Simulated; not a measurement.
# Nb3I8: from the listed structure to its properties

Aim: for Nb3I8, find the equilibrium cell.

Program: an electronic-structure code. Level of theory: DFT PBEsol, scalar-relativistic, plane waves, PAW. These are calculated values, not measurements.

**Measured values to compare with.**

“Spectroscopic evidence of flat bands in breathing kagome semiconductor Nb3I8”, 2022, arxiv:2203.10547 quotes, for a bulk crystal of Nb3I8: lattice constant c 41.715 Å.

The runs below are set against these values where they give the same quantity.

## 1. Starting point

Symmetry: R-3m, No. 166, trigonal system. Conventional cell: a = 7.600 Å, b = 7.600 Å, c = 41.715 Å, α = 90.00°, β = 90.00°, γ = 120.00°. Nb (site symmetry m) has 6 I at 2.74 to 3.01 Å and 2 Nb at 3.00 Å in its first shell of neighbours. I (site symmetry 3m) has 3 Nb at 3.01 Å in its first shell of neighbours. I (site symmetry 3m) has 3 Nb at 2.77 Å in its first shell of neighbours. I (site symmetry m) is surrounded by 2 Nb at 2.93 Å. Around I (site symmetry m) lie 2 Nb at 2.74 Å.

As a file:

```cif
data_structure
_symmetry_space_group_name_H-M 'P 1'
_symmetry_Int_Tables_number 1
_cell_length_a 14.5809
_cell_length_b 14.5809
_cell_length_c 14.5809
_cell_angle_alpha 30.213
_cell_angle_beta 30.213
_cell_angle_gamma 30.213
_cell_volume 695.55
loop_
_atom_site_label
_atom_site_type_symbol
_atom_site_fract_x
_atom_site_fract_y
_atom_site_fract_z
_atom_site_occupancy
Nb1 Nb 0.54800 0.15300 0.54800 1
Nb2 Nb 0.54800 0.54800 0.15300 1
Nb3 Nb 0.15300 0.54800 0.54800 1
Nb4 Nb 0.45200 0.84700 0.45200 1
Nb5 Nb 0.84700 0.45200 0.45200 1
Nb6 Nb 0.45200 0.45200 0.84700 1
I1 I 0.21620 0.21620 0.21620 1
I2 I 0.78380 0.78380 0.78380 1
I3 I 0.36460 0.36460 0.36460 1
I4 I 0.63540 0.63540 0.63540 1
I5 I 0.88260 0.37160 0.88260 1
I6 I 0.88260 0.88260 0.37160 1
I7 I 0.37160 0.88260 0.88260 1
I8 I 0.11740 0.62840 0.11740 1
I9 I 0.62840 0.11740 0.11740 1
I10 I 0.11740 0.11740 0.62840 1
I11 I 0.29260 0.79760 0.29260 1
I12 I 0.29260 0.29260 0.79760 1
I13 I 0.79760 0.29260 0.29260 1
I14 I 0.70740 0.20240 0.70740 1
I15 I 0.20240 0.70740 0.70740 1
I16 I 0.70740 0.70740 0.20240 1
```

Source of the structure: the Crystallography Open Database.

## 2. Probe: one point at the start

Input file input.yaml:

```yaml
crystal:
  lattice:
    - [3.8, 2.1939310229, 13.905]
    - [-3.8, 2.1939310229, 13.905]
    - [0.0, -4.3878620458, 13.905]
  atoms:
    - { symbol: Nb, position: [0.548, 0.153, 0.548] }
    - { symbol: Nb, position: [0.548, 0.548, 0.153] }
    - { symbol: Nb, position: [0.153, 0.548, 0.548] }
    - { symbol: Nb, position: [0.452, 0.847, 0.452] }
    - { symbol: Nb, position: [0.847, 0.452, 0.452] }
    - { symbol: Nb, position: [0.452, 0.452, 0.847] }
    - { symbol: I, position: [0.2162, 0.2162, 0.2162] }
    - { symbol: I, position: [0.7838, 0.7838, 0.7838] }
    - { symbol: I, position: [0.3646, 0.3646, 0.3646] }
    - { symbol: I, position: [0.6354, 0.6354, 0.6354] }
    - { symbol: I, position: [0.8826, 0.3716, 0.8826] }
    - { symbol: I, position: [0.8826, 0.8826, 0.3716] }
    - { symbol: I, position: [0.3716, 0.8826, 0.8826] }
    - { symbol: I, position: [0.1174, 0.6284, 0.1174] }
    - { symbol: I, position: [0.6284, 0.1174, 0.1174] }
    - { symbol: I, position: [0.1174, 0.1174, 0.6284] }
    - { symbol: I, position: [0.2926, 0.7976, 0.2926] }
    - { symbol: I, position: [0.2926, 0.2926, 0.7976] }
    - { symbol: I, position: [0.7976, 0.2926, 0.2926] }
    - { symbol: I, position: [0.7074, 0.2024, 0.7074] }
    - { symbol: I, position: [0.2024, 0.7074, 0.7074] }
    - { symbol: I, position: [0.7074, 0.7074, 0.2024] }
basis:
  ecutwfc: 420
kpoints:
  mp_grid: { grid: [3, 3, 3] }
hamiltonian:
  xc: pbesol
scf:
  occupations: { method: gaussian, width: 0.1 }
output:
  forces: true
  stress: true
  eigenvalues: true
```

Run with:

```bash
$ dft run input.yaml --threads 8 --pin off --max-ram 22528MiB --backend cpu --events-out ev --progress --plain --runs-dir out
```

Output, shortened:

```text
Warning: RAYON_NUM_THREADS=8 ignored (pool sized by the plan → 8); use --threads N
[...]
Pseudopotentials: kind: paw
Pseudopotential: Nb, paw, valence charge 13, recommended cutoff 420 eV (normal), Nb.paw
Pseudopotential: I, paw, valence charge 17, recommended cutoff 420 eV (normal), I.paw
Functional definition: PBEsol
[...]
Crystal: 22 atoms, lattice volume = 695.551 Å³
Basis set: ecut = 420 eV, 13619 PW (Γ), FFT grids on a1−a3, a2−a3, a3, exchange–correlation on 108×108×200 points (8 copies of the dense FFT grid, shifted against one another)
Bands: 210, of which v1, the nominal top of the filled ones, is band 175 counted from 1 (174 counted from 0)
Symmetry: 12 space group operations
Space group: R-3m (ITA 166), of the structure as read, at distance tolerance 8.9e-5 Å
k-points: 6 of 27
[...]
SCF iter   1: F=—  HF=-145901.750715 eV  |F-HF|=—  |Δ(HF+E_count)|=         —  Δρ=4.67e-3  dr2=1.55e-1  ethr=1.77e-3  ⟨swp⟩=6.7  Hψ=5160  notcnv=0  defer=31
[...]
SCF iter   9: F=-145901.723349 eV  HF=-145901.723349 eV  |F-HF|=3.94e-8  |Δ(HF+E_count)|=   4.18e-7  Δρ=2.96e-6  dr2=6.00e-8  ethr=2.86e-11  ⟨swp⟩=11.5  Hψ=6198  notcnv=0
[...]
SCF converged after 9 iterations
Free energy (F): -145901.723349 eV
[...]
E sigma→0 (E₀):  -145901.719161 eV
Entropy (-TS):   -0.008377 eV (-0.381 meV/atom)
Fermi energy:    9.597607 eV
[...]
--- Forces (eV/Å), atoms counted from 1 ---
  atom   1  Nb    -0.19306969     0.11146884    -0.30597565
  atom   2  Nb     0.00000000    -0.22293767    -0.30597565
  atom   3  Nb     0.19306969     0.11146884    -0.30597565
  atom   4  Nb     0.19306969    -0.11146884     0.30597565
  atom   5  Nb    -0.19306969    -0.11146884     0.30597565
  atom   6  Nb    -0.00000000     0.22293767     0.30597565
  atom   7  I      0.00000000     0.00000000     0.12889950
  atom   8  I     -0.00000000    -0.00000000    -0.12889950
[...]
--- Stress (GPa, compression-positive) ---
       -1.515874       0.000000      -0.000000
        0.000000      -1.515874      -0.000000
       -0.000000      -0.000000      -1.335868
  P = ⅓ Tr σ = -1.4559 GPa (-14.559 kbar)
--- Band table (eV; the first three rows and the last of 6) ---
[...]
```

It took 10 s on 8 threads of Arm Neoverse V1, shared host; peak memory 3.7 GiB.

Read-out: pressure -1.5 GPa, largest force 0.64 eV/Å, gap on this mesh 0.17 eV. With stress or forces this large, a rough relaxation on a coarse mesh goes ahead of the careful one.

## 3. A loose first relaxation

input.yaml: that of step 2 with these lines changed.

```diff
@@ -40 +40,6 @@
   eigenvalues: true
+relax:
+  adjacent_minimum: "off"
+  f_tol: 0.05
+  max_steps: 80
+  cell: { stress_tol: 0.5 }
```

Run with:

```bash
$ dft run input.yaml --threads 8 --pin off --max-ram 22528MiB --backend cpu --events-out ev --progress --plain --runs-dir out
```

Output:

```text
Warning: RAYON_NUM_THREADS=8 ignored (pool sized by the plan → 8); use --threads N
basis.fft_grid_basis auto: the FFT boxes are laid along the combinations [[1, 0, -1], [0, 1, -1], [0, 0, 1]] of the cell's own vectors, 7.600, 7.600 and 14.581 Å long. The dense box has 54×54×100 points. Along the cell's own vectors, as sized, it would have 100×100×100, 3.43 times as many. Of the 12 symmetry operations that the crystal satisfies within crystal.symmetry.tolerance (time reversal apart; of a slab, those that keep its plane) the dense box along the cell's own vectors carries 12, and the one as laid loses 8 of those. basis.fft_grid_basis: typed keeps the cell's own vectors: state it where this run's energies or levels are differenced outside the engine with another run's, or held beside a run that keeps those vectors.
Engine: dft, aarch64-unknown-linux-gnu
[... 4 set-up lines as earlier in the session ...]
  exchange = pbesol_x
  correlation = pbesol_c
Crystal: 22 atoms, lattice volume = 695.551 Å³
Basis set: ecut = 420 eV, 13619 PW (Γ), FFT grids on a1−a3, a2−a3, a3, exchange–correlation on 108×108×200 points (8 copies of the dense FFT grid, shifted against one another)
Bands: 210, of which v1, the nominal top of the filled ones, is band 175 counted from 1 (174 counted from 0)
[... 2 set-up lines as earlier in the session ...]
k-points: 6 of 27
Non-local potential: Nb, projectors of the file, l = 0: 3, l = 1: 2, l = 2: 2, l = 3: 1
Non-local potential: I, projectors of the file, l = 0: 2, l = 1: 2, l = 2: 2, l = 3: 2
PAW form: soft (Blöchl's): semilocal exchange-correlation on the pseudo side does not see the compensation charge
PAW frozen core: Nb, regenerated for the run's functional, and the local potential with it (the file was generated under x = pbe(κ = 0.804, μ = 0.2195149727645171), c = pbe(β = 0.06672455060314922))
PAW frozen core: I, regenerated for the run's functional, and the local potential with it (the file was generated under x = pbe(κ = 0.804, μ = 0.2195149727645171), c = pbe(β = 0.06672455060314922))
PAW one-centre angular grid: Nb, 590 points (default); XC on 64 Gauss nodes
PAW one-centre angular grid: I, 590 points (default); XC on 64 Gauss nodes
Initial density: superposition of atomic densities (neutral atoms: chi_scale 0, normalization atom), corrected by the library's trained network
Initial wavefunctions: pseudopotential atomic-orbital guess
Functional: x = pbesol(κ = 0.804, μ = 0.12345679012345678), c = pbesol(β = 0.046)
SCF iter   1: F=—  HF=-145901.750715 eV  |F-HF|=—  |Δ(HF+E_count)|=         —  Δρ=4.67e-3  dr2=1.55e-1  ethr=1.77e-3  ⟨swp⟩=6.7  Hψ=5160  notcnv=0  defer=31
preconditioner: auto → LDOS  [insulator: Δε(μ)=0.186 eV  Ē_g=8.312 eV  σ=0.100 eV  W_gap=0.79  n_scr=154 (ndim 8)  ℏωp=16.8 eV  f_vac=0.062  D(μ)=1.45/eV (n_scr^D=2)  ε∞_Penn≈5.1  β→1.0]
SCF iter   2: F=—  HF=-145901.810500 eV  |F-HF|=—  |Δ(HF+E_count)|=   5.98e-2  Δρ=3.48e-3  dr2=4.14e-1  ethr=4.42e-5  ⟨swp⟩=2.2  Hψ=2653  notcnv=0  defer=178
SCF iter   3: F=—  HF=-145901.758322 eV  |F-HF|=—  |Δ(HF+E_count)|=   5.22e-2  Δρ=2.02e-3  dr2=2.38e-1  ethr=4.42e-5  ⟨swp⟩=3.0  Hψ=2143  notcnv=0  defer=178
SCF iter   4: F=—  HF=-145901.726285 eV  |F-HF|=—  |Δ(HF+E_count)|=   3.20e-2  Δρ=6.86e-4  dr2=1.30e-2  ethr=4.42e-5  ⟨swp⟩=2.0  Hψ=1411  notcnv=0  defer=178
SCF iter   5: F=—  HF=-145901.723431 eV  |F-HF|=—  |Δ(HF+E_count)|=   2.85e-3  Δρ=1.59e-4  dr2=8.17e-4  ethr=3.71e-6  ⟨swp⟩=2.3  Hψ=1834  notcnv=0  defer=111
SCF iter   6: F=—  HF=-145901.723329 eV  |F-HF|=—  |Δ(HF+E_count)|=   1.02e-4  Δρ=7.24e-5  dr2=1.16e-4  ethr=2.33e-7  ⟨swp⟩=2.0  Hψ=1527  notcnv=0  defer=111
SCF iter   7: F=—  HF=-145901.723303 eV  |F-HF|=—  |Δ(HF+E_count)|=   2.65e-5  Δρ=2.14e-5  dr2=3.93e-6  ethr=3.32e-8  ⟨swp⟩=2.0  Hψ=1553  notcnv=0  defer=111
SCF iter   8: F=—  HF=-145901.723349 eV  |F-HF|=—  |Δ(HF+E_count)|=   4.58e-5  Δρ=9.65e-6  dr2=7.19e-7  ethr=1.12e-9  ⟨swp⟩=2.0  Hψ=1599  notcnv=0  defer=62
SCF iter   9: F=-145901.723349 eV  HF=-145901.723349 eV  |F-HF|=3.88e-8  |Δ(HF+E_count)|=   4.11e-7  Δρ=2.93e-6  dr2=5.81e-8  ethr=2.86e-11  ⟨swp⟩=14.0  Hψ=7408  notcnv=0
SCF 1 converged in 9 iterations: F = -145901.723349 eV  dr2 = 5.81e-8
relax step   1: F+E_penalty+E_count = -145901.72334917 eV  Δ(F+E_penalty+E_count) = +0.000e0 eV  max|allowed force component| = 6.359e-1 eV/Å  Δτ_max = 0.0000 Å  P = -1.456 GPa  Ω = 695.551 Å³  (9 SCF iters, dr2 threshold 1.00e-7 eV, accepted)
[... 15 lines left out ...]
relax step   2: F+E_penalty+E_count = -145901.30683116 eV  Δ(F+E_penalty+E_count) = +4.165e-1 eV  max|allowed force component| = 1.351e0 eV/Å  Δτ_max = 0.1182 Å  P = +2.455 GPa  Ω = 676.892 Å³  energy of the carried Pulay correction = +2.724e-3 eV  (8 SCF iters, dr2 threshold 2.20e-6 eV, rejected (line search))
[... 14 lines left out ...]
relax step   3: F+E_penalty+E_count = -145901.83335799 eV  Δ(F+E_penalty+E_count) = -1.100e-1 eV  max|allowed force component| = 9.553e-2 eV/Å  Δτ_max = 0.0477 Å  P = -0.256 GPa  Ω = 691.086 Å³  energy of the carried Pulay correction = +6.450e-4 eV  (10 SCF iters, accepted)
[... 12 lines left out ...]
relax step   4: F+E_penalty+E_count = -145901.84413598 eV  Δ(F+E_penalty+E_count) = -1.078e-2 eV  max|allowed force component| = 3.164e-2 eV/Å  Δτ_max = 0.0321 Å  P = +0.051 GPa  Ω = 685.212 Å³  energy of the carried Pulay correction = +1.500e-3 eV  (7 SCF iters, dr2 threshold 5.70e-7 eV, accepted)
[... 10 lines left out ...]
relax step   5: F+E_penalty+E_count = -145901.84259630 eV  Δ(F+E_penalty+E_count) = +1.540e-3 eV  max|allowed force component| = 3.163e-2 eV/Å  Δτ_max = 0.0000 Å  P = +0.052 GPa  Ω = 685.212 Å³  stress off target by 6.15e-2 GPa  SCF on the basis re-selected at this cell (its energy is not comparable with the rows above)  (5 SCF iters)
basis re-selected at this cell: Δ(F+E_penalty+E_count) = +1.540e-3 eV, ΔP = +0.001 GPa vs the last step (what re-selecting the basis moved, of the pressure what is left beyond the Pulay correction that the steps carried, after the strain that the cell walked since its last selection, with what the two solves' SCF thresholds leave and, on support functions, any second-order correction that the steps lacked; it is no measure of the basis error at this ecutwfc). This SCF's stress stands 6.15e-2 GPa from its target on what of the cell is left free (relax.cell.stress_tol is 5.00e-1 GPa) and its largest allowed force component is 3.16e-2 eV/Å (relax.f_tol is 5.00e-2 eV/Å): within both
SCF converged after 5 iterations
Free energy (F): -145901.842596 eV
Harris-Foulkes:  -145901.842596 eV  (|F-HF|=1.81e-8)
Internal energy: -145901.835327 eV  (E = F + TS)
E sigma→0 (E₀):  -145901.838962 eV
Entropy (-TS):   -0.007269 eV (-0.330 meV/atom)
Fermi energy:    9.813670 eV
--- Per-component energies (eV) ---
  E_band       = -6495.271021
  E_kinetic    = 5396.615334
  E_local      = -37665.690904  (includes V_loc(G=0)·N_el)
  E_nonlocal   = -687.978845
  E_hartree    = 18556.629380
  E_xc         = -3079.696238
  E_vxc        = -3328.045314  (∫ρ·V_xc dr)
  E_paw        = -93892.400789  (= ΣΔE_a)
  E_vpaw       = -7323.426013  (= ΣTr[D̂ρ^β])
  E_aug_tail   = 0.000215  (compensation charges beyond the density's cutoff)
  E_ewald      = -34537.040006
  E_core_change = 7.726527  (= ΣΔE_core)
  E_smearing   = -0.007269  (= −TS)
  E_closure    = 0.000000  (closes the sum)
  Σ components = -145901.842596   (vs F -145901.842596, Δ=0.00e0)
--- Forces (eV/Å), atoms counted from 1 ---
  atom   1  Nb    -0.01196959     0.00691065     0.00576344
  atom   2  Nb    -0.00000000    -0.01382129     0.00576344
  atom   3  Nb     0.01196959     0.00691065     0.00576344
  atom   4  Nb     0.01196959    -0.00691065    -0.00576344
  atom   5  Nb    -0.01196959    -0.00691065    -0.00576344
  atom   6  Nb     0.00000000     0.01382129    -0.00576344
  atom   7  I      0.00000000     0.00000000     0.01878168
  atom   8  I      0.00000000    -0.00000000    -0.01878168
  atom   9  I     -0.00000000     0.00000000     0.03162595
  atom  10  I      0.00000000    -0.00000000    -0.03162595
  atom  11  I     -0.00070731     0.00040837    -0.01543677
  atom  12  I      0.00000000    -0.00081673    -0.01543677
  atom  13  I      0.00070731     0.00040837    -0.01543677
  atom  14  I      0.00070731    -0.00040837     0.01543677
  atom  15  I     -0.00070731    -0.00040837     0.01543677
  atom  16  I     -0.00000000     0.00081673     0.01543677
  atom  17  I      0.00775988    -0.00448017     0.01203695
  atom  18  I      0.00000000     0.00896033     0.01203695
  atom  19  I     -0.00775988    -0.00448017     0.01203695
  atom  20  I     -0.00775988     0.00448017    -0.01203695
  atom  21  I      0.00775988     0.00448017    -0.01203695
  atom  22  I     -0.00000000    -0.00896033    -0.01203695
  max |Σ_I F_I| component: 6.94e-18 eV/Å
--- Stress (GPa, compression-positive) ---
        0.047608       0.000000      -0.000000
        0.000000       0.047608       0.000000
       -0.000000       0.000000       0.061524
  P = ⅓ Tr σ = 0.0522 GPa (0.522 kbar)
--- Band table (eV; the first three rows and the last of 6) ---
  k-point 0: bands = ["-45.6675", "-45.6675", "-45.6168", "-45.6168", "-45.6168", "-45.6168", "-36.6517", "-36.6517", "-36.6508", "-36.6508", "-36.6508", "-36.6508", "-36.6189", "-36.6189", "-36.6188", "-36.6188", "-36.0939", "-36.0939", "-36.0939", "-36.0939", "-36.0842", "-36.0842", "-36.0840", "-36.0840", "-36.0834", "-36.0830", "-36.0742", "-36.0741", "-36.0736", "-36.0736", "-36.0736", "-36.0736", "-36.0505", "-36.0505", "-36.0505", "-36.0505", "-36.0348", "-36.0348", "-36.0193", "-36.0187", "-36.0168", "-36.0168", "-36.0167", "-36.0167", "-36.0090", "-36.0090", "-36.0089", "-36.0089", "-36.0072", "-36.0066", "-35.9987", "-35.9983", "-35.9977", "-35.9977", "-35.9975", "-35.9975", "-35.5582", "-35.5581", "-35.5575", "-35.5575", "-35.5575", "-35.5575", "-35.5559", "-35.5559", "-35.5559", "-35.5559", "-35.5548", "-35.5547", "-35.5073", "-35.5073", "-35.5073", "-35.5073", "-35.5049", "-35.5049", "-35.4671", "-35.4670", "-35.4646", "-35.4646", "-35.4646", "-35.4646", "-35.4620", "-35.4620", "-35.4610", "-35.4610", "-35.4610", "-35.4610", "-21.9814", "-21.9814", "-21.8724", "-21.8724", "-21.8723", "-21.8723", "-21.8653", "-21.8653", "-21.8067", "-21.8067", "-21.8067", "-21.8067", "-21.6450", "-21.6450", "-21.5113", "-21.5113", "-21.5113", "-21.5113", "-4.8511", "-4.6543", "-4.4122", "-4.2470", "-3.6895", "-3.6895", "-3.6580", "-3.6503", "-3.5657", "-3.5657", "-3.4735", "-3.4689", "-3.0992", "-3.0992", "-3.0536", "-3.0536", "3.5995", "3.5995", "3.7108", "3.7108", "3.7648", "4.0263", "4.0861", "4.3716", "4.3716", "4.4490", "4.5797", "4.5797", "4.6548", "4.9113", "4.9993", "5.1077", "5.4323", "5.4323", "5.7921", "5.7921", "6.2523", "6.3739", "6.3739", "6.4006", "6.4700", "6.4700", "6.4873", "6.6608", "6.6903", "6.6903", "6.7646", "6.7646", "6.8165", "6.8266", "6.8266", "6.9718", "7.1634", "7.1978", "7.1978", "7.8348", "7.8348", "7.8979", "7.8979", "8.0157", "8.2822", "8.4598", "8.6573", "8.6573", "8.6624", "8.6624", "8.9070", "8.9070", "9.0278", "9.0278", "9.4935", "9.9751", "10.6371", "10.6371", "10.6680", "10.6680", "10.9930", "11.1052", "11.2399", "11.2399", "11.4767", "11.4767", "11.6464", "11.7672", "11.7672", "11.7812", "11.7812", "11.8249", "12.0204", "12.0204", "12.0824", "12.0824", "12.3114", "12.5871", "13.0405", "13.3414", "13.3443", "13.3443", "13.6565", "13.7965", "13.7965", "14.2179", "14.2179", "14.5081", "14.5520", "14.6445"]
[... 3 lines left out ...]
--- Relaxed structure (4 steps of the walk, 3 accepted, 1 SCFs on fresh bases) ---
  F+E_penalty+E_count = -145901.84259630 eV   max|allowed force component| = 3.163e-2 eV/Å   (the final SCF, on the basis selected at the relaxed cell)
  cell:  # Å, volume = 685.2123 Å³
    - [3.7690542421945596, 2.1760644813213306, 13.924183468683436]
    - [-3.7690542421945596, 2.1760644813213306, 13.924183468683436]
    - [-1.5983402910022724e-33, -4.352128962642659, 13.924183468683436]
  atoms:
    - { symbol: Nb, position: [0.5474524726562605, 0.1528693364208205, 0.5474524726562604] }
    - { symbol: Nb, position: [0.5474524726562604, 0.5474524726562604, 0.15286933642082057] }
    - { symbol: Nb, position: [0.1528693364208205, 0.5474524726562605, 0.5474524726562604] }
    - { symbol: Nb, position: [0.45254752734373954, 0.8471306635791793, 0.45254752734373965] }
    - { symbol: Nb, position: [0.8471306635791793, 0.45254752734373954, 0.45254752734373965] }
    - { symbol: Nb, position: [0.4525475273437395, 0.4525475273437395, 0.8471306635791795] }
    - { symbol: I, position: [0.21657208745103335, 0.21657208745103335, 0.21657208745103337] }
    - { symbol: I, position: [0.7834279125489669, 0.7834279125489669, 0.7834279125489669] }
    - { symbol: I, position: [0.36516945962352343, 0.36516945962352343, 0.3651694596235234] }
    - { symbol: I, position: [0.6348305403764765, 0.6348305403764765, 0.6348305403764766] }
    - { symbol: I, position: [0.8833037226145408, 0.37239561256691844, 0.883303722614541] }
    - { symbol: I, position: [0.8833037226145409, 0.8833037226145409, 0.3723956125669185] }
    - { symbol: I, position: [0.37239561256691844, 0.8833037226145408, 0.883303722614541] }
    - { symbol: I, position: [0.11669627738545901, 0.6276043874330814, 0.11669627738545907] }
    - { symbol: I, position: [0.6276043874330814, 0.11669627738545901, 0.11669627738545907] }
    - { symbol: I, position: [0.1166962773854591, 0.1166962773854591, 0.6276043874330814] }
    - { symbol: I, position: [0.293949334782687, 0.7945032149333298, 0.2939493347826869] }
    - { symbol: I, position: [0.29394933478268703, 0.29394933478268703, 0.7945032149333298] }
    - { symbol: I, position: [0.7945032149333298, 0.293949334782687, 0.2939493347826869] }
    - { symbol: I, position: [0.7060506652173131, 0.2054967850666703, 0.7060506652173131] }
    - { symbol: I, position: [0.2054967850666703, 0.7060506652173131, 0.7060506652173131] }
    - { symbol: I, position: [0.7060506652173131, 0.7060506652173131, 0.20549678506667013] }
```

Wall time 61 s (8 threads of Arm Neoverse V1, shared host); peak memory 3.8 GiB.

Step by step:

| step | E - E(step 1) (eV/cell) | largest force component (eV/Å) | pressure (GPa) | volume (Å³) |
| --- | --- | --- | --- | --- |
| 1 | 0.0000 | 0.6359 | -1.46 | 695.55 |
| 2 | 0.4165 | 1.3510 | 2.46 | 676.89 |
| 3 | -0.1100 | 0.0955 | -0.26 | 691.09 |
| 4 | -0.1208 | 0.0316 | 0.05 | 685.21 |
| 5 | -0.1192 | 0.0316 | 0.05 | 685.21 |

Step 1 is the start. Step 5 repeats the geometry before it on a plane-wave basis chosen anew for that cell, so its energy need not be comparable with the rows above. Step 2 was tried and not accepted.

|  | before | after | change |
| --- | --- | --- | --- |
| a (Å) | 14.581 | 14.588 | +0.1 % |
| b (Å) | 14.581 | 14.588 | +0.1 % |
| c (Å) | 14.581 | 14.588 | +0.1 % |
| α (°) | 30.21 | 29.95 | -0.9 % |
| β (°) | 30.21 | 29.95 | -0.9 % |
| γ (°) | 30.21 | 29.95 | -0.9 % |
| volume (Å³/atom) | 31.62 | 31.15 | -1.5 % |
| shortest distance (Å) | 2.745 | 2.728 | -0.6 % |
| space group (0.01 Å) | R-3m | R-3m | same |

The run keeps the 12 symmetry operations of the start, so it could not have lowered the symmetry.

(Continued in part 2 of 2.)
